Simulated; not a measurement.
**RuH (doublet): PBE, r2SCAN, PBE0, B3LYP, wB97M-V, B2PLYP, RPA-PBE over vertical spin and charge gaps, def2-SVP**

How well do these functionals follow the top wave-function level for RuH (doublet) over vertical spin and charge gaps?

The runs use an electronic-structure code, Gaussian basis; def2-SVP, all electrons in the functionals, frozen cores in the correlation of double hybrids and RPA.

Plan: PBE, r2SCAN, PBE0, B3LYP, wB97M-V, B2PLYP, RPA-PBE, at charge 0, doublet; charge 0, quartet; charge 1, singlet; charge 1, triplet.

9 further runs of the same task are left out: 4 for a known fault of the program, 5 set aside as unsound or not needed.

### 1 The geometry

The geometry is a PBE0/def2-TZVP stationary point (not a proven minimum). No spin-orbit coupling is included. Elements past krypton take def2 core potentials.

2 atoms, charge 0, spin multiplicity 2.

Atoms are counted from 1 here; the program's logs count them from 0.

Bond lengths: Ru1–H2 1.582 Å.

Geometry (Å):

```
Ru    0.0000    0.0000    0.0000
H     0.0000    0.0000    1.5816
```

No dispersion term is added; wB97M-V holds VV10 nonlocal correlation. B3LYP takes the VWN-RPA correlation.

The geometry shown and the zero of energy belong to the point charge 0, doublet. The yardstick, RCCSDTQ, and other wave-function levels (R restricted, U unrestricted, valence and pair active spaces) come from earlier runs.

### 2 PBE, charge 0, doublet

in.yaml reads:

```yaml
crystal:
  periodic: [false, false, false]
  atoms:
    - {symbol: Ru, position_ang: [0.000000, 0.000000, 0.000000]}
    - {symbol: H, position_ang: [0.000000, 0.000000, 1.581600]}
basis:
  gaussian: {orbitals: def2-SVP}
magnetization: {spin_polarized: true, initial_magnetization: 1}
hamiltonian: {xc: {name: PBE}}
output: {orbitals: {seedname: orbitals}}
```

Run with:

```
$ dft run in.yaml --threads 1 --pin off --events-out ev --progress --plain --max-ram 4096MiB --backend cpu
```

The program printed, shortened:

```text
Functional definition: PBE
  name "PBE"
  cite "Perdew, Burke & Ernzerhof, Phys. Rev. Lett. 77, 3865 (1996) doi:10.1103/PhysRevLett.77.3865"
  parent pbe
[...]
357 factors; their error is unknown
[...]
mean field -2595.31597643 eV, -95.3761029654 hartree, gradient 4.9e-6 eV, S^2 1.701045; 7 other end points of the search recorded, 0 dependent functions left out
reference -2595.31601345 eV, -95.3761043258 hartree; 9, 8 occupied and 27, 28 virtual orbitals, 357 factors
Total energy: -2595.31601345 eV, -95.3761043258 hartree
```

Wall time 9 s (1 thread of AMD EPYC 7R13, shared host).

From the report: ⟨S²⟩ of the determinant 1.701 (pure doublet: 0.75). The determinant is far from a pure spin state, so its energy mixes those of several spin states (harmless only where they are near-degenerate, as at dissociation).

### 3 PBE, charge 0, quartet

in.yaml: that of step 2 with these lines changed.

```diff
@@ -7,3 +7,3 @@
   gaussian: {orbitals: def2-SVP}
-magnetization: {spin_polarized: true, initial_magnetization: 1}
+magnetization: {spin_polarized: true, initial_magnetization: 3}
 hamiltonian: {xc: {name: PBE}}
```

Launched as before.

The program printed, shortened:

```text
Functional definition: PBE
  name "PBE"
  cite "Perdew, Burke & Ernzerhof, Phys. Rev. Lett. 77, 3865 (1996) doi:10.1103/PhysRevLett.77.3865"
  parent pbe
[...]
357 factors; their error is unknown
[...]
mean field -2595.90108276 eV, -95.3976052266 hartree, gradient 4.4e-6 eV, S^2 3.758128; 17 other end points of the search recorded, 0 dependent functions left out
reference -2595.90112498 eV, -95.3976067780 hartree; 10, 7 occupied and 26, 29 virtual orbitals, 357 factors
Total energy: -2595.90112498 eV, -95.3976067780 hartree
```

It took 5.5 s on 1 thread of AMD EPYC 7R13, shared host.

From the report: ⟨S²⟩ of the determinant 3.758 (pure quartet: 3.75).

From charge 0, doublet: -13.5 kcal/mol.

### 4 PBE, charge 1, singlet

in.yaml: that of step 3 with these lines changed.

```diff
@@ -7,3 +7,4 @@
   gaussian: {orbitals: def2-SVP}
-magnetization: {spin_polarized: true, initial_magnetization: 3}
+total_charge: 1
+magnetization: {spin_polarized: true, initial_magnetization: 0}
 hamiltonian: {xc: {name: PBE}}
```

Launched as before.

The program printed, shortened:

```text
Functional definition: PBE
  name "PBE"
  cite "Perdew, Burke & Ernzerhof, Phys. Rev. Lett. 77, 3865 (1996) doi:10.1103/PhysRevLett.77.3865"
  parent pbe
[...]
357 factors; their error is unknown
[...]
mean field -2586.99985494 eV, -95.0704911375 hartree, gradient 4.0e-6 eV, S^2 1.236247; 25 other end points of the search recorded, 0 dependent functions left out
reference -2586.99988333 eV, -95.0704921810 hartree; 8, 8 occupied and 28, 28 virtual orbitals, 357 factors
Total energy: -2586.99988333 eV, -95.0704921810 hartree
```

Run time: 15 s. Hardware: 1 thread of AMD EPYC 7R13, shared host.

From the report: ⟨S²⟩ of the determinant 1.236 (pure singlet: 0.00). The determinant is far from a pure spin state, so its energy mixes those of several spin states (harmless only where they are near-degenerate, as at dissociation).

From charge 0, doublet: +191.8 kcal/mol.

### 5 PBE, charge 1, triplet

in.yaml: that of step 4 with these lines changed.

```diff
@@ -8,3 +8,3 @@
 total_charge: 1
-magnetization: {spin_polarized: true, initial_magnetization: 0}
+magnetization: {spin_polarized: true, initial_magnetization: 2}
 hamiltonian: {xc: {name: PBE}}
```

The command is unchanged.

The program printed, shortened:

```text
Functional definition: PBE
  name "PBE"
  cite "Perdew, Burke & Ernzerhof, Phys. Rev. Lett. 77, 3865 (1996) doi:10.1103/PhysRevLett.77.3865"
  parent pbe
[...]
357 factors; their error is unknown
[...]
mean field -2587.39624793 eV, -95.0850583114 hartree, gradient 9.6e-6 eV, S^2 2.019252; 10 other end points of the search recorded, 0 dependent functions left out
reference -2587.39627203 eV, -95.0850591970 hartree; 9, 7 occupied and 27, 29 virtual orbitals, 357 factors
Total energy: -2587.39627203 eV, -95.0850591970 hartree
```

It took 8.5 s on 1 thread of AMD EPYC 7R13, shared host.

From the report: ⟨S²⟩ of the determinant 2.019 (pure triplet: 2.00).

From charge 0, doublet: +182.6 kcal/mol.

### 6 r2SCAN, charge 0, doublet

in.yaml reads:

```yaml
crystal:
  periodic: [false, false, false]
  atoms:
    - {symbol: Ru, position_ang: [0.000000, 0.000000, 0.000000]}
    - {symbol: H, position_ang: [0.000000, 0.000000, 1.581600]}
basis:
  gaussian: {orbitals: def2-SVP}
magnetization: {spin_polarized: true, initial_magnetization: 1}
hamiltonian: {xc: {name: r2SCAN}}
output: {forces: true}
```

Launched as before.

The program printed, shortened:

```text
Functional definition: r2SCAN
  name "r2SCAN"
  cite "Furness, Kaplan, Ning, Perdew & Sun, J. Phys. Chem. Lett. 11, 8208 (2020) doi:10.1021/acs.jpclett.0c02405"
  cite "Furness, Kaplan, Ning, Perdew & Sun, J. Phys. Chem. Lett. 11, 9248 (2020) doi:10.1021/acs.jpclett.0c03077"
  parent r2scan
[...]
357 factors; their error is unknown
[...]
mean field -2595.74561412 eV, -95.3918918595 hartree, gradient 1.4e-5 eV, S^2 1.718670; 16 other end points of the search recorded, 0 dependent functions left out
[...]
reference -2595.74563411 eV, -95.3918925940 hartree; 9, 8 occupied and 27, 28 virtual orbitals, 357 factors
Total energy: -2595.74563411 eV, -95.3918925940 hartree
Atom 0 at     0.000000     0.000000     0.000000 Å, force    -0.000000    -0.000000     0.084113 eV/Å
Atom 1 at     0.000000     0.000000     1.581600 Å, force     0.000000     0.000000    -0.084113 eV/Å
Dipole moment:     0.000000     0.000521    -0.424705 e Å
```

Run time: 15 s. Hardware: 1 thread of AMD EPYC 7R13, shared host.

From the report: ⟨S²⟩ of the determinant 1.719 (pure doublet: 0.75). The determinant is far from a pure spin state, so its energy mixes those of several spin states (harmless only where they are near-degenerate, as at dissociation).

### 7 r2SCAN, charge 0, quartet

in.yaml: that of step 6 with these lines changed.

```diff
@@ -7,4 +7,3 @@
   gaussian: {orbitals: def2-SVP}
-magnetization: {spin_polarized: true, initial_magnetization: 1}
+magnetization: {spin_polarized: true, initial_magnetization: 3}
 hamiltonian: {xc: {name: r2SCAN}}
-output: {forces: true}
```

Launched as before.

The program printed, shortened:

```text
Functional definition: r2SCAN
  name "r2SCAN"
  cite "Furness, Kaplan, Ning, Perdew & Sun, J. Phys. Chem. Lett. 11, 8208 (2020) doi:10.1021/acs.jpclett.0c02405"
  cite "Furness, Kaplan, Ning, Perdew & Sun, J. Phys. Chem. Lett. 11, 9248 (2020) doi:10.1021/acs.jpclett.0c03077"
  parent r2scan
[...]
357 factors; their error is unknown
[...]
mean field -2596.44225798 eV, -95.4174930489 hartree, gradient 4.0e-6 eV, S^2 3.764492; 18 other end points of the search recorded, 0 dependent functions left out
reference -2596.44227831 eV, -95.4174937963 hartree; 10, 7 occupied and 26, 29 virtual orbitals, 357 factors
Total energy: -2596.44227831 eV, -95.4174937963 hartree
```

Run time: 13 s. Hardware: 1 thread of AMD EPYC 7R13, shared host.

From the report: ⟨S²⟩ of the determinant 3.764 (pure quartet: 3.75).

From charge 0, doublet: -16.1 kcal/mol.

### 8 r2SCAN, charge 1, singlet

in.yaml: that of step 7 with these lines changed.

```diff
@@ -7,3 +7,4 @@
   gaussian: {orbitals: def2-SVP}
-magnetization: {spin_polarized: true, initial_magnetization: 3}
+total_charge: 1
+magnetization: {spin_polarized: true, initial_magnetization: 0}
 hamiltonian: {xc: {name: r2SCAN}}
```

Launched as before.

The program printed, shortened:

```text
Functional definition: r2SCAN
  name "r2SCAN"
  cite "Furness, Kaplan, Ning, Perdew & Sun, J. Phys. Chem. Lett. 11, 8208 (2020) doi:10.1021/acs.jpclett.0c02405"
  cite "Furness, Kaplan, Ning, Perdew & Sun, J. Phys. Chem. Lett. 11, 9248 (2020) doi:10.1021/acs.jpclett.0c03077"
  parent r2scan
[...]
357 factors; their error is unknown
[...]
mean field -2587.54217951 eV, -95.0904211979 hartree, gradient 2.7e-6 eV, S^2 1.403110; 14 other end points of the search recorded, 0 dependent functions left out
reference -2587.54218767 eV, -95.0904214978 hartree; 8, 8 occupied and 28, 28 virtual orbitals, 357 factors
Total energy: -2587.54218767 eV, -95.0904214978 hartree
```

Wall time 19 s (1 thread of AMD EPYC 7R13, shared host).

From the report: ⟨S²⟩ of the determinant 1.403 (pure singlet: 0.00). The determinant is far from a pure spin state, so its energy mixes those of several spin states (harmless only where they are near-degenerate, as at dissociation).

From charge 0, doublet: +189.2 kcal/mol.

### 9 r2SCAN, charge 1, triplet

in.yaml: that of step 8 with these lines changed.

```diff
@@ -8,3 +8,3 @@
 total_charge: 1
-magnetization: {spin_polarized: true, initial_magnetization: 0}
+magnetization: {spin_polarized: true, initial_magnetization: 2}
 hamiltonian: {xc: {name: r2SCAN}}
```

The command is unchanged.

The program printed, shortened:

```text
Functional definition: r2SCAN
  name "r2SCAN"
  cite "Furness, Kaplan, Ning, Perdew & Sun, J. Phys. Chem. Lett. 11, 8208 (2020) doi:10.1021/acs.jpclett.0c02405"
  cite "Furness, Kaplan, Ning, Perdew & Sun, J. Phys. Chem. Lett. 11, 9248 (2020) doi:10.1021/acs.jpclett.0c03077"
  parent r2scan
[...]
357 factors; their error is unknown
[...]
mean field -2587.90277492 eV, -95.1036728349 hartree, gradient 1.3e-6 eV, S^2 2.283425; 14 other end points of the search recorded, 0 dependent functions left out
reference -2587.90278296 eV, -95.1036731304 hartree; 9, 7 occupied and 27, 29 virtual orbitals, 357 factors
Total energy: -2587.90278296 eV, -95.1036731304 hartree
```

Wall time 18 s (1 thread of AMD EPYC 7R13, shared host).

From the report: ⟨S²⟩ of the determinant 2.283 (pure triplet: 2.00).

From charge 0, doublet: +180.9 kcal/mol.

### 10 PBE0, charge 0, doublet

in.yaml reads:

```yaml
crystal:
  periodic: [false, false, false]
  atoms:
    - {symbol: Ru, position_ang: [0.000000, 0.000000, 0.000000]}
    - {symbol: H, position_ang: [0.000000, 0.000000, 1.581600]}
basis:
  gaussian: {orbitals: def2-SVP}
magnetization: {spin_polarized: true, initial_magnetization: 1}
hamiltonian: {xc: {name: PBE0}}
output: {forces: true, orbitals: {seedname: orbitals}}
```

Same command.

The program printed, shortened:

```text
Functional definition: PBE0
  name "PBE0"
  cite "Adamo & Barone, J. Chem. Phys. 110, 6158 (1999) doi:10.1063/1.478522"
  cite "Perdew, Burke & Ernzerhof, Phys. Rev. Lett. 77, 3865 (1996) doi:10.1103/PhysRevLett.77.3865"
  parent pbe
[...]
383 factors; integrals over basis functions are off by at most 1.2e-3 eV
[...]
mean field -2594.41806850 eV, -95.3431054578 hartree, gradient 2.3e-6 eV, S^2 1.695433; 8 other end points of the search recorded, 0 dependent functions left out
[...]
reference -2594.41809714 eV, -95.3431065103 hartree; 9, 8 occupied and 27, 28 virtual orbitals, 383 factors
Total energy: -2594.41809714 eV, -95.3431065103 hartree
Atom 0 at     0.000000     0.000000     0.000000 Å, force     0.000000     0.000000    -0.042695 eV/Å
Atom 1 at     0.000000     0.000000     1.581600 Å, force    -0.000000    -0.000000     0.042695 eV/Å
Dipole moment:     0.000000     0.000570    -0.474782 e Å
```

Wall time 4.3 s (1 thread of AMD EPYC 7R13, shared host).

From the report: ⟨S²⟩ of the determinant 1.695 (pure doublet: 0.75). The determinant is far from a pure spin state, so its energy mixes those of several spin states (harmless only where they are near-degenerate, as at dissociation).

### 11 PBE0, charge 0, quartet

in.yaml reads:

```yaml
crystal:
  periodic: [false, false, false]
  atoms:
    - {symbol: Ru, position_ang: [0.000000, 0.000000, 0.000000]}
    - {symbol: H, position_ang: [0.000000, 0.000000, 1.581600]}
basis:
  gaussian: {orbitals: def2-SVP}
magnetization: {spin_polarized: true, initial_magnetization: 3}
hamiltonian: {xc: {name: PBE0}}
output: {orbitals: {seedname: orbitals}}
```

The command is unchanged.

The program printed, shortened:

```text
Functional definition: PBE0
  name "PBE0"
  cite "Adamo & Barone, J. Chem. Phys. 110, 6158 (1999) doi:10.1063/1.478522"
  cite "Perdew, Burke & Ernzerhof, Phys. Rev. Lett. 77, 3865 (1996) doi:10.1103/PhysRevLett.77.3865"
  parent pbe
[...]
383 factors; integrals over basis functions are off by at most 1.2e-3 eV
[...]
mean field -2595.11007336 eV, -95.3685361671 hartree, gradient 1.3e-5 eV, S^2 3.764940; 6 other end points of the search recorded, 0 dependent functions left out
reference -2595.11010537 eV, -95.3685373434 hartree; 10, 7 occupied and 26, 29 virtual orbitals, 383 factors
Total energy: -2595.11010537 eV, -95.3685373434 hartree
```

Run time: 3.1 s. Hardware: 1 thread of AMD EPYC 7R13, shared host.

From the report: ⟨S²⟩ of the determinant 3.765 (pure quartet: 3.75).

From charge 0, doublet: -16.0 kcal/mol.

### 12 PBE0, charge 1, singlet

in.yaml: that of step 11 with these lines changed.

```diff
@@ -7,3 +7,4 @@
   gaussian: {orbitals: def2-SVP}
-magnetization: {spin_polarized: true, initial_magnetization: 3}
+total_charge: 1
+magnetization: {spin_polarized: true, initial_magnetization: 0}
 hamiltonian: {xc: {name: PBE0}}
```

Launched as before.

The program printed, shortened:

```text
Functional definition: PBE0
  name "PBE0"
  cite "Adamo & Barone, J. Chem. Phys. 110, 6158 (1999) doi:10.1063/1.478522"
  cite "Perdew, Burke & Ernzerhof, Phys. Rev. Lett. 77, 3865 (1996) doi:10.1103/PhysRevLett.77.3865"
  parent pbe
[...]
383 factors; integrals over basis functions are off by at most 1.2e-3 eV
[...]
mean field -2586.30203181 eV, -95.0448466106 hartree, gradient 3.3e-6 eV, S^2 1.229356; 9 other end points of the search recorded, 0 dependent functions left out
reference -2586.30205180 eV, -95.0448473452 hartree; 8, 8 occupied and 28, 28 virtual orbitals, 383 factors
Total energy: -2586.30205180 eV, -95.0448473452 hartree
```

Run time: 3.9 s. Hardware: 1 thread of AMD EPYC 7R13, shared host.

From the report: ⟨S²⟩ of the determinant 1.229 (pure singlet: 0.00). The determinant is far from a pure spin state, so its energy mixes those of several spin states (harmless only where they are near-degenerate, as at dissociation).

From charge 0, doublet: +187.2 kcal/mol.

(Continued in part 2 of 3.)
